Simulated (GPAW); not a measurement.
Runs of GPAW 26.7.0 on TaN. Symmetry: Fm-3m, No. 225, cubic system. The conventional cell has a = 4.358 Å, b = 4.358 Å, c = 4.358 Å, α = 90.00°, β = 90.00°, γ = 90.00°. Ta (site symmetry m-3m) is surrounded by 6 N at 2.18 Å. N (site symmetry m-3m) has 6 Ta at 2.18 Å as nearest neighbours. 

```tsv
U	pressure (GPa)
Ta d U = 2 eV	(a)
Ta d U = 4 eV	15.4
Ta d U = 3 eV	12.3
Ta d U = 1 eV	6.6
Ta d U = 8 eV	29.7
```

Alike in all rows: task band structure; level PBEsol+U; potentials or basis PAW data sets generated in the run's folder for this functional, pw; no spin polarisation; cell as given; k mesh 10 × 10 × 10; cutoff (eV) 800; smearing fermi-dirac 0.05 eV.

Estimate the missing entries.

(a) 9.4.

Caveats: U without spin polarisation on a metal has little footing; the pressure on the cell as given is tens of GPa (some runs).

Runs at the PBE level aren't shown here.

Timing: 5 timed runs behind this (PBEsol+U band structure; inputs of 2 atoms) took 44 to 49 s of wall time each (median 45 s), on one thread of Arm Neoverse V1. The hosts were shared with other jobs, which can slow a run.
